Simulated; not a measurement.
# Cs2LiScCl6: normal modes and further scans, part 2 of 4

This session takes Cs2LiScCl6 and sets out to relax the cell, compute the harmonic modes and push the atoms along a low mode and relax.

DFT PBEsol, scalar-relativistic, plane waves, PAW.

## Step 3: Relaxing cell and atoms

File input.yaml:

```yaml
crystal:
  lattice:
    - [0.0, 5.205953, 5.205953]
    - [5.205953, 0.0, 5.205953]
    - [5.205953, 5.205953, 0.0]
  atoms:
    - { symbol: Cs, position: [0.75, 0.75, 0.75] }
    - { symbol: Cs, position: [0.25, 0.25, 0.25] }
    - { symbol: Li, position: [0.5, 0.5, 0.5] }
    - { symbol: Sc, position: [0.0, 0.0, 0.0] }
    - { symbol: Cl, position: [0.75814, 0.24186, 0.24186] }
    - { symbol: Cl, position: [0.24186, 0.24186, 0.75814] }
    - { symbol: Cl, position: [0.24186, 0.75814, 0.75814] }
    - { symbol: Cl, position: [0.24186, 0.75814, 0.24186] }
    - { symbol: Cl, position: [0.75814, 0.24186, 0.75814] }
    - { symbol: Cl, position: [0.75814, 0.75814, 0.24186] }
basis:
  ecutwfc: 420
kpoints:
  mp_grid: { grid: [4, 4, 4] }
hamiltonian:
  xc: pbesol
scf:
  occupations: { method: gaussian, width: 0.02 }
output:
  forces: true
  stress: true
  eigenvalues: true
relax:
  adjacent_minimum: "off"
  f_tol: 0.005
  max_steps: 80
  cell: { stress_tol: 0.05 }
```

Run with:

```
> dft run input.yaml --threads 2 --pin off --max-ram 5120MiB --backend cpu --events-out ev --progress --plain --runs-dir out
```

Standard output:

```text
Warning: RAYON_NUM_THREADS=2 ignored (pool sized by the plan → 2); use --threads N
Engine: dft, aarch64-unknown-linux-gnu
Pseudopotentials: kind: paw
Pseudopotential: Cs, paw, valence charge 9, recommended cutoff 420 eV (normal), Cs.paw
Pseudopotential: Li, paw, valence charge 3, recommended cutoff 420 eV (normal), Li.paw
Pseudopotential: Sc, paw, valence charge 11, recommended cutoff 420 eV (normal), Sc.paw
Pseudopotential: Cl, paw, valence charge 7, recommended cutoff 420 eV (normal), Cl.paw
Functional definition: PBEsol
  exchange = pbesol_x
  correlation = pbesol_c
Crystal: 10 atoms, lattice volume = 282.183 Å³
Basis set: ecut = 420 eV, 5577 PW (Γ), exchange–correlation on 100×100×100 points (8 copies of the dense FFT grid, shifted against one another)
Bands: 47, of which v1, the nominal top of the filled ones, is band 37 counted from 1 (36 counted from 0)
Symmetry: 48 space group operations
Space group: Fm-3m (ITA 225), of the structure as read, at distance tolerance 6.6e-5 Å
k-points: 8 of 64
Non-local potential: Cs, projectors of the file, l = 0: 3, l = 1: 2, l = 2: 2, l = 3: 2
Non-local potential: Li, projectors of the file, l = 0: 3, l = 1: 2, l = 2: 1
Non-local potential: Sc, projectors of the file, l = 0: 3, l = 1: 2, l = 2: 3, l = 3: 1
Non-local potential: Cl, projectors of the file, l = 0: 2, l = 1: 2, l = 2: 2
PAW form: soft (Blöchl's): semilocal exchange-correlation on the pseudo side does not see the compensation charge
PAW frozen core: Cs, regenerated for the run's functional, and the local potential with it (the file was generated under x = pbe(κ = 0.804, μ = 0.2195149727645171), c = pbe(β = 0.06672455060314922))
PAW frozen core: Sc, regenerated for the run's functional, and the local potential with it (the file was generated under x = pbe(κ = 0.804, μ = 0.2195149727645171), c = pbe(β = 0.06672455060314922))
PAW frozen core: Cl, regenerated for the run's functional, and the local potential with it (the file was generated under x = pbe(κ = 0.804, μ = 0.2195149727645171), c = pbe(β = 0.06672455060314922))
PAW one-centre angular grid: Cs, 194 points (default); XC on 64 Gauss nodes
PAW one-centre angular grid: Li, 110 points (default); XC on 64 Gauss nodes
PAW one-centre angular grid: Sc, 590 points (default); XC on 64 Gauss nodes
PAW one-centre angular grid: Cl, 110 points (default); XC on 64 Gauss nodes
Initial density: superposition of atomic densities (neutral atoms: chi_scale 0, normalization atom), corrected by the library's trained network
Initial wavefunctions: pseudopotential atomic-orbital guess
Functional: x = pbesol(κ = 0.804, μ = 0.12345679012345678), c = pbesol(β = 0.046)
SCF iter   1: F=—  HF=-19871.627098 eV  |F-HF|=—  |Δ(HF+E_count)|=         —  Δρ=3.56e-3  dr2=5.61e-2  ethr=1.77e-3  ⟨swp⟩=8.8  Hψ=1862  notcnv=0  defer=1
preconditioner: auto → Resta (q_TF=auto, 2.183 Å⁻¹)  ε∞=3.8  [insulator: Δε(μ)=3.643 eV  Ē_g=10.249 eV  σ=0.020 eV  W_gap=1.00  n_scr=58 (ndim 8)  ℏωp=17.1 eV  f_vac=0.019  D(μ)=0.00/eV (n_scr^D=0)  ε∞_Penn≈3.8]
SCF iter   2: F=—  HF=-19871.612563 eV  |F-HF|=—  |Δ(HF+E_count)|=   1.45e-2  Δρ=1.40e-3  dr2=6.49e-3  ethr=7.58e-5  ⟨swp⟩=2.0  Hψ=623  notcnv=0  defer=39
SCF iter   3: F=—  HF=-19871.611596 eV  |F-HF|=—  |Δ(HF+E_count)|=   9.67e-4  Δρ=5.34e-4  dr2=9.30e-4  ethr=8.77e-6  ⟨swp⟩=2.1  Hψ=674  notcnv=0  defer=39
SCF iter   4: F=—  HF=-19871.611720 eV  |F-HF|=—  |Δ(HF+E_count)|=   1.24e-4  Δρ=1.89e-4  dr2=8.75e-5  ethr=1.26e-6  ⟨swp⟩=2.8  Hψ=519  notcnv=0  defer=39
SCF iter   5: F=—  HF=-19871.611714 eV  |F-HF|=—  |Δ(HF+E_count)|=   5.40e-6  Δρ=2.63e-5  dr2=1.67e-6  ethr=1.18e-7  ⟨swp⟩=2.0  Hψ=486  notcnv=0  defer=39
SCF iter   6: F=—  HF=-19871.611719 eV  |F-HF|=—  |Δ(HF+E_count)|=   4.74e-6  Δρ=5.04e-6  dr2=1.02e-7  ethr=2.26e-9  ⟨swp⟩=2.0  Hψ=615  notcnv=0  defer=39
SCF iter   7: F=-19871.611719 eV  HF=-19871.611719 eV  |F-HF|=1.17e-8  |Δ(HF+E_count)|=   2.19e-7  Δρ=1.43e-6  dr2=1.08e-8  ethr=1.35e-10  ⟨swp⟩=11.5  Hψ=1794  notcnv=0
SCF 1 converged in 7 iterations: F = -19871.611719 eV  dr2 = 1.08e-8
relax step   1: F+E_penalty+E_count = -19871.61171936 eV  Δ(F+E_penalty+E_count) = +0.000e0 eV  max|allowed force component| = 1.595e-1 eV/Å  Δτ_max = 0.0000 Å  P = -1.840 GPa  Ω = 282.183 Å³  (7 SCF iters, dr2 threshold 1.00e-7 eV, accepted)
Crystal: 10 atoms, lattice volume = 267.432 Å³
Basis set: ecut = 420 eV, 5209 PW (Γ), exchange–correlation on 100×100×100 points (8 copies of the dense FFT grid, shifted against one another)
Initial density: handed on by an earlier stage of this run
Initial wavefunctions: those handed on with the density
iter 1 solved again at ethr=6.54e-5 eV; its pass at ethr=3.10e-3 eV (dr2=4.84e-2 eV) is discarded
SCF iter   1: F=—  HF=-19871.729805 eV  |F-HF|=—  |Δ(HF+E_count)|=         —  Δρ=2.56e-3  dr2=4.93e-2  ethr=6.54e-5  ⟨swp⟩=3.1  Hψ=2061  notcnv=0
preconditioner: auto → Resta (q_TF=auto, 2.202 Å⁻¹)  ε∞=3.8  [insulator: Δε(μ)=3.674 eV  Ē_g=10.423 eV  σ=0.020 eV  W_gap=1.00  n_scr=58 (ndim 8)  ℏωp=17.6 eV  f_vac=0.011  D(μ)=0.00/eV (n_scr^D=0)  ε∞_Penn≈3.8]
SCF iter   2: F=—  HF=-19871.718825 eV  |F-HF|=—  |Δ(HF+E_count)|=   1.10e-2  Δρ=8.90e-4  dr2=2.35e-3  ethr=6.54e-5  ⟨swp⟩=3.1  Hψ=655  notcnv=0
SCF iter   3: F=—  HF=-19871.718255 eV  |F-HF|=—  |Δ(HF+E_count)|=   5.69e-4  Δρ=4.50e-4  dr2=8.26e-4  ethr=3.18e-6  ⟨swp⟩=2.0  Hψ=521  notcnv=0
SCF iter   4: F=—  HF=-19871.717974 eV  |F-HF|=—  |Δ(HF+E_count)|=   2.82e-4  Δρ=1.50e-4  dr2=8.61e-5  ethr=1.12e-6  ⟨swp⟩=2.6  Hψ=590  notcnv=0
SCF iter   5: F=—  HF=-19871.717965 eV  |F-HF|=—  |Δ(HF+E_count)|=   8.74e-6  Δρ=2.28e-5  dr2=2.28e-6  ethr=1.16e-7  ⟨swp⟩=2.8  Hψ=733  notcnv=0
SCF iter   6: F=-19871.717966 eV  HF=-19871.717966 eV  |F-HF|=9.58e-8  |Δ(HF+E_count)|=   1.46e-6  Δρ=4.04e-6  dr2=5.90e-8  ethr=1.35e-9  ⟨swp⟩=8.9  Hψ=1827  notcnv=0
SCF 2 converged in 6 iterations: F = -19871.717966 eV  dr2 = 5.90e-8
relax step   2: F+E_penalty+E_count = -19871.71796637 eV  Δ(F+E_penalty+E_count) = -1.062e-1 eV  max|allowed force component| = 6.357e-2 eV/Å  Δτ_max = 0.0063 Å  P = -0.432 GPa  Ω = 267.432 Å³  energy of the carried Pulay correction = +1.865e-4 eV  (6 SCF iters, dr2 threshold 1.00e-6 eV, accepted)
Crystal: 10 atoms, lattice volume = 258.447 Å³
Basis set: ecut = 420 eV, 5029 PW (Γ), exchange–correlation on 100×100×100 points (8 copies of the dense FFT grid, shifted against one another)
iter 1 solved again at ethr=1.13e-5 eV; its pass at ethr=3.10e-3 eV (dr2=8.35e-3 eV) is discarded
SCF iter   1: F=—  HF=-19871.729882 eV  |F-HF|=—  |Δ(HF+E_count)|=         —  Δρ=1.42e-3  dr2=8.64e-3  ethr=1.13e-5  ⟨swp⟩=3.5  Hψ=2047  notcnv=0
preconditioner: auto → Resta (q_TF=auto, 2.215 Å⁻¹)  ε∞=3.9  [insulator: Δε(μ)=3.738 eV  Ē_g=10.525 eV  σ=0.020 eV  W_gap=1.00  n_scr=58 (ndim 8)  ℏωp=17.9 eV  f_vac=0.008  D(μ)=0.00/eV (n_scr^D=0)  ε∞_Penn≈3.9]
SCF iter   2: F=—  HF=-19871.727817 eV  |F-HF|=—  |Δ(HF+E_count)|=   2.06e-3  Δρ=6.66e-4  dr2=1.59e-3  ethr=1.13e-5  ⟨swp⟩=2.9  Hψ=520  notcnv=0
SCF iter   3: F=—  HF=-19871.727352 eV  |F-HF|=—  |Δ(HF+E_count)|=   4.65e-4  Δρ=1.89e-4  dr2=1.38e-4  ethr=2.15e-6  ⟨swp⟩=2.5  Hψ=568  notcnv=0
SCF iter   4: F=—  HF=-19871.727237 eV  |F-HF|=—  |Δ(HF+E_count)|=   1.15e-4  Δρ=3.06e-5  dr2=2.43e-6  ethr=1.87e-7  ⟨swp⟩=2.1  Hψ=535  notcnv=0
iter 5 did not close the SCF: its close was put off for the readings that it lacked (scf_convergence_deferred on its scf_iter line)
SCF iter   5: F=-19871.727239 eV  HF=-19871.727238 eV  |F-HF|=4.13e-8  |Δ(HF+E_count)|=   1.77e-6  Δρ=7.34e-6  dr2=1.58e-7  ethr=3.28e-9  ⟨swp⟩=2.0  Hψ=598  notcnv=0
SCF iter   6: F=-19871.727239 eV  HF=-19871.727239 eV  |F-HF|=4.70e-9  |Δ(HF+E_count)|=   7.79e-8  Δρ=1.34e-6  dr2=5.44e-9  ethr=2.14e-10  ⟨swp⟩=6.6  Hψ=1656  notcnv=0
SCF 3 converged in 6 iterations: F = -19871.727239 eV  dr2 = 5.44e-9
relax step   3: F+E_penalty+E_count = -19871.72723855 eV  Δ(F+E_penalty+E_count) = -9.272e-3 eV  max|allowed force component| = 7.319e-2 eV/Å  Δτ_max = 0.0318 Å  P = +0.113 GPa  Ω = 258.447 Å³  energy of the carried Pulay correction = +3.051e-4 eV  (6 SCF iters, dr2 threshold 4.66e-7 eV, accepted)
Crystal: 10 atoms, lattice volume = 261.167 Å³
iter 1 solved again at ethr=9.81e-7 eV; its pass at ethr=3.10e-3 eV (dr2=7.26e-4 eV) is discarded
SCF iter   1: F=—  HF=-19871.731016 eV  |F-HF|=—  |Δ(HF+E_count)|=         —  Δρ=4.76e-4  dr2=7.12e-4  ethr=9.81e-7  ⟨swp⟩=3.1  Hψ=1727  notcnv=0
preconditioner: auto → Resta (q_TF=auto, 2.211 Å⁻¹)  ε∞=3.9  [insulator: Δε(μ)=3.816 eV  Ē_g=10.542 eV  σ=0.020 eV  W_gap=1.00  n_scr=58 (ndim 8)  ℏωp=17.8 eV  f_vac=0.011  D(μ)=0.00/eV (n_scr^D=0)  ε∞_Penn≈3.9]
SCF iter   2: F=—  HF=-19871.730818 eV  |F-HF|=—  |Δ(HF+E_count)|=   1.98e-4  Δρ=2.34e-4  dr2=1.49e-4  ethr=9.62e-7  ⟨swp⟩=2.0  Hψ=504  notcnv=0
SCF iter   3: F=—  HF=-19871.730687 eV  |F-HF|=—  |Δ(HF+E_count)|=   1.31e-4  Δρ=8.53e-5  dr2=2.50e-5  ethr=2.01e-7  ⟨swp⟩=3.0  Hψ=679  notcnv=0
SCF iter   4: F=—  HF=-19871.730682 eV  |F-HF|=—  |Δ(HF+E_count)|=   5.55e-6  Δρ=2.52e-5  dr2=2.77e-6  ethr=3.38e-8  ⟨swp⟩=2.0  Hψ=606  notcnv=0
SCF iter   5: F=-19871.730682 eV  HF=-19871.730682 eV  |F-HF|=6.75e-8  |Δ(HF+E_count)|=   4.32e-9  Δρ=7.66e-6  dr2=1.08e-7  ethr=4.52e-10  ⟨swp⟩=6.2  Hψ=1853  notcnv=0
SCF 4 converged in 5 iterations: F = -19871.730682 eV  dr2 = 1.08e-7
relax step   4: F+E_penalty+E_count = -19871.73068183 eV  Δ(F+E_penalty+E_count) = -3.443e-3 eV  max|allowed force component| = 4.212e-3 eV/Å  Δτ_max = 0.0130 Å  P = -0.007 GPa  Ω = 261.167 Å³  energy of the carried Pulay correction = +2.688e-4 eV  (5 SCF iters, dr2 threshold 3.35e-7 eV, accepted)
Basis set: ecut = 420 eV, 5029 PW (Γ), exchange–correlation on 96×96×96 points (8 copies of the dense FFT grid, shifted against one another)
Initial wavefunctions: pseudopotential atomic-orbital guess (no wavefunctions were taken with the density)
iter 1 solved again at ethr=1.60e-7 eV; its pass at ethr=3.10e-3 eV (dr2=1.18e-4 eV) is discarded
SCF iter   1: F=—  HF=-19871.730585 eV  |F-HF|=—  |Δ(HF+E_count)|=         —  Δρ=2.77e-5  dr2=3.36e-7  ethr=1.60e-7  ⟨swp⟩=3.8  Hψ=2822  notcnv=0
preconditioner: auto → Resta (q_TF=auto, 2.211 Å⁻¹)  ε∞=3.9  [insulator: Δε(μ)=3.813 eV  Ē_g=10.540 eV  σ=0.020 eV  W_gap=1.00  n_scr=58 (ndim 8)  ℏωp=17.8 eV  f_vac=0.010  D(μ)=0.00/eV (n_scr^D=0)  ε∞_Penn≈3.9]
SCF iter   2: F=—  HF=-19871.730412 eV  |F-HF|=—  |Δ(HF+E_count)|=   1.73e-4  Δρ=1.45e-5  dr2=1.13e-7  ethr=4.55e-10  ⟨swp⟩=2.0  Hψ=664  notcnv=0
SCF iter   3: F=—  HF=-19871.730412 eV  |F-HF|=—  |Δ(HF+E_count)|=   1.23e-7  Δρ=9.31e-7  dr2=2.89e-9  ethr=1.52e-10  ⟨swp⟩=2.9  Hψ=643  notcnv=0
SCF iter   4: F=—  HF=-19871.730412 eV  |F-HF|=—  |Δ(HF+E_count)|=   1.32e-9  Δρ=3.54e-7  dr2=4.08e-10  ethr=3.91e-12  ⟨swp⟩=2.1  Hψ=635  notcnv=0
iter 5 did not close the SCF: its close was put off for the readings that it lacked (scf_convergence_deferred on its scf_iter line)
SCF iter   5: F=-19871.730412 eV  HF=-19871.730412 eV  |F-HF|=1.46e-11  |Δ(HF+E_count)|=  3.97e-10  Δρ=8.36e-8  dr2=2.16e-11  ethr=1.00e-12  ⟨swp⟩=2.2  Hψ=599  notcnv=0
SCF iter   6: F=-19871.730412 eV  HF=-19871.730412 eV  |F-HF|=7.28e-12  |Δ(HF+E_count)|=  1.82e-11  Δρ=1.37e-8  dr2=9.10e-13  ethr=1.00e-12  ⟨swp⟩=5.2  Hψ=1358  notcnv=0
SCF 5 converged in 6 iterations: F = -19871.730412 eV  dr2 = 9.10e-13
relax step   5: F+E_penalty+E_count = -19871.73041166 eV  Δ(F+E_penalty+E_count) = +2.702e-4 eV  max|allowed force component| = 4.246e-3 eV/Å  Δτ_max = 0.0000 Å  P = -0.006 GPa  Ω = 261.167 Å³  stress off target by 6.50e-3 GPa  SCF on the basis re-selected at this cell (its energy is not comparable with the rows above)  (6 SCF iters)
basis re-selected at this cell: Δ(F+E_penalty+E_count) = +2.702e-4 eV, ΔP = +0.000 GPa vs the last step (what re-selecting the basis moved, of the pressure what is left beyond the Pulay correction that the steps carried, after the strain that the cell walked since its last selection, with what the two solves' SCF thresholds leave and, on support functions, any second-order correction that the steps lacked; it is no measure of the basis error at this ecutwfc). The dense FFT grid was sized anew with the basis: this SCF ran on 48×48×48 points, the steps before it on 50×50×50, so part of this shift can come from that change (see relax.cell in the input reference). This SCF's stress stands 6.50e-3 GPa from its target on what of the cell is left free (relax.cell.stress_tol is 5.00e-2 GPa) and its largest allowed force component is 4.25e-3 eV/Å (relax.f_tol is 5.00e-3 eV/Å): within both
SCF converged after 6 iterations
Free energy (F): -19871.730412 eV
Harris-Foulkes:  -19871.730412 eV  (|F-HF|=7.28e-12)
Internal energy: -19871.730412 eV  (E = F + TS)
E sigma→0 (E₀):  -19871.730412 eV
Fermi energy:    4.893730 eV
--- Per-component energies (eV) ---
  E_band       = -465.084841
  E_kinetic    = 1536.309132
  E_local      = -3146.024472  (includes V_loc(G=0)·N_el)
  E_nonlocal   = 282.729866
  E_hartree    = 1071.438325
  E_xc         = -1099.181069
  E_vxc        = -1128.183520  (∫ρ·V_xc dr)
  E_paw        = -14768.168194  (= ΣΔE_a)
  E_vpaw       = -152.793089  (= ΣTr[D̂ρ^β])
  E_aug_tail   = 0.000580  (compensation charges beyond the density's cutoff)
  E_ewald      = -3749.722516
  E_core_change = 0.887938  (= ΣΔE_core)
  E_smearing   = -0.000000  (= −TS)
  E_closure    = 0.000000  (closes the sum)
  Σ components = -19871.730412   (vs F -19871.730412, Δ=0.00e0)
--- Forces (eV/Å), atoms counted from 1 ---
  atom   1  Cs    -0.00000000     0.00000000    -0.00000000
  atom   2  Cs     0.00000000     0.00000000     0.00000000
  atom   3  Li     0.00000000    -0.00000000     0.00000000
  atom   4  Sc     0.00000000    -0.00000000     0.00000000
  atom   5  Cl     0.00424620     0.00000000     0.00000000
  atom   6  Cl     0.00000000     0.00000000     0.00424620
  atom   7  Cl    -0.00424620     0.00000000    -0.00000000
  atom   8  Cl     0.00000000     0.00424620     0.00000000
  atom   9  Cl    -0.00000000    -0.00424620     0.00000000
  atom  10  Cl    -0.00000000     0.00000000    -0.00424620
  max |Σ_I F_I| component: 1.07e-17 eV/Å
--- Stress (GPa, compression-positive) ---
       -0.006498       0.000000      -0.000000
        0.000000      -0.006498      -0.000000
       -0.000000       0.000000      -0.006498
  P = ⅓ Tr σ = -0.0065 GPa (-0.065 kbar)
--- Band table (eV; the first three rows and the last of 8) ---
  k-point 0: bands = ["-45.0057", "-40.4497", "-23.7226", "-23.7226", "-23.7226", "-15.6600", "-15.6260", "-10.3418", "-9.8317", "-9.8317", "-9.8317", "-9.7340", "-9.7340", "-2.8303", "-2.8303", "-2.8303", "-2.6037", "-2.6037", "-2.6037", "-0.4679", "0.8517", "0.8517", "0.8517", "1.3730", "1.3730", "1.3827", "1.3827", "1.3827", "2.2643", "2.2643", "2.2643", "2.7890", "2.7890", "2.7890", "2.9875", "2.9875", "2.9875", "6.8000", "6.8000", "6.8000", "8.7370", "8.7370", "8.9562", "9.2242", "9.2242", "9.7847", "9.7847"]
  k-point 1: bands = ["-45.0057", "-40.4497", "-23.7226", "-23.7226", "-23.7226", "-15.6537", "-15.6298", "-10.2983", "-9.9114", "-9.8301", "-9.8301", "-9.7401", "-9.7401", "-2.7609", "-2.7609", "-2.6657", "-2.5951", "-2.5951", "-2.5095", "-0.2660", "0.6279", "0.8469", "0.8469", "1.2019", "1.3937", "1.3937", "1.4340", "1.4340", "2.0775", "2.0775", "2.2710", "2.3543", "2.7376", "2.7376", "2.8023", "2.8023", "2.8750", "6.8643", "6.9022", "6.9022", "8.4987", "8.4987", "9.5791", "9.6956", "9.6956", "10.1171", "10.4132"]
  k-point 2: bands = ["-45.0057", "-40.4497", "-23.7227", "-23.7226", "-23.7226", "-15.6406", "-15.6403", "-10.2254", "-10.0201", "-9.8282", "-9.8282", "-9.7464", "-9.7464", "-2.6478", "-2.6478", "-2.6282", "-2.6282", "-2.4490", "-2.4415", "-0.0003", "0.3747", "0.8491", "0.8491", "1.1436", "1.4370", "1.4370", "1.4688", "1.4688", "1.6190", "1.8917", "1.8917", "2.5287", "2.6175", "2.6175", "2.6784", "2.6920", "2.6920", "6.9139", "6.9828", "6.9828", "8.3490", "8.3490", "10.3526", "10.3577", "10.5579", "10.5579", "10.6508"]
  k-point 7: bands = ["-45.0057", "-40.4497", "-23.7226", "-23.7226", "-23.7226", "-15.6395", "-15.6395", "-10.1893", "-10.0248", "-9.8440", "-9.8440", "-9.7863", "-9.7373", "-2.5650", "-2.5650", "-2.5446", "-2.5344", "-2.4779", "-2.4658", "0.2873", "0.3280", "0.9440", "0.9440", "1.0539", "1.0539", "1.0875", "1.3895", "1.5316", "2.0285", "2.0285", "2.1705", "2.1705", "2.1792", "2.2264", "2.4230", "2.6928", "2.6928", "6.9845", "6.9845", "7.1678", "8.1163", "8.4418", "11.0291", "11.0291", "11.2648", "11.2648", "11.3441"]
--- Relaxed structure (4 steps of the walk, 4 accepted, 1 SCFs on fresh bases) ---
  F+E_penalty+E_count = -19871.73041166 eV   max|allowed force component| = 4.246e-3 eV/Å   (the final SCF, on the basis selected at the relaxed cell)
  cell:  # Å, volume = 261.1669 Å³
    - [2.292917414803015e-34, 5.0733641269750205, 5.0733641269750205]
    - [5.0733641269750205, 9.744899012912816e-34, 5.0733641269750205]
    - [5.0733641269750205, 5.0733641269750205, -1.2101508578127024e-34]
  atoms:
    - { symbol: Cs, position: [0.75, 0.75, 0.75] }
    - { symbol: Cs, position: [0.25, 0.25, 0.25] }
    - { symbol: Li, position: [0.5, 0.5, 0.5] }
    - { symbol: Sc, position: [-3.582106362994572e-19, -5.831335939758597e-20, 3.2488871664369374e-19] }
    - { symbol: Cl, position: [0.7557331542437254, 0.24426684575627455, 0.24426684575627455] }
    - { symbol: Cl, position: [0.24426684575627455, 0.24426684575627455, 0.7557331542437254] }
    - { symbol: Cl, position: [0.24426684575627455, 0.7557331542437254, 0.7557331542437256] }
    - { symbol: Cl, position: [0.24426684575627455, 0.7557331542437254, 0.24426684575627455] }
    - { symbol: Cl, position: [0.7557331542437254, 0.24426684575627455, 0.7557331542437256] }
    - { symbol: Cl, position: [0.7557331542437254, 0.7557331542437254, 0.24426684575627455] }
```

It took 40 s on 2 threads of Arm Neoverse N1, shared host; peak memory 0.62 GiB.

Step by step:

| step | energy from step 1 (eV/cell) | largest force component (eV/Å) | pressure (GPa) | volume (Å³) |
| --- | --- | --- | --- | --- |
| 1 | 0.0000 | 0.1595 | -1.84 | 282.18 |
| 2 | -0.1062 | 0.0636 | -0.43 | 267.43 |
| 3 | -0.1155 | 0.0732 | 0.11 | 258.45 |
| 4 | -0.1190 | 0.0042 | -0.01 | 261.17 |
| 5 | -0.1187 | 0.0042 | -0.01 | 261.17 |

Step 1 is the start. Step 5 repeats the geometry before it on a plane-wave basis chosen anew for that cell, so its energy need not be comparable with the rows above.

Lengths and angles in the start's conventional setting:

|  | before | after | change |
| --- | --- | --- | --- |
| a (Å) | 10.412 | 10.147 | -2.5 % |
| b (Å) | 10.412 | 10.147 | -2.5 % |
| c (Å) | 10.412 | 10.147 | -2.5 % |
| volume (Å³/atom) | 28.22 | 26.12 | -7.4 % |
| shortest distance (Å) | 2.518 | 2.479 | -1.6 % |
| space group (0.01 Å) | Fm-3m | Fm-3m | same |

The run keeps the 48 symmetry operations of the start, so it could not have lowered the symmetry.

(Part 2 of 4 ends here.)
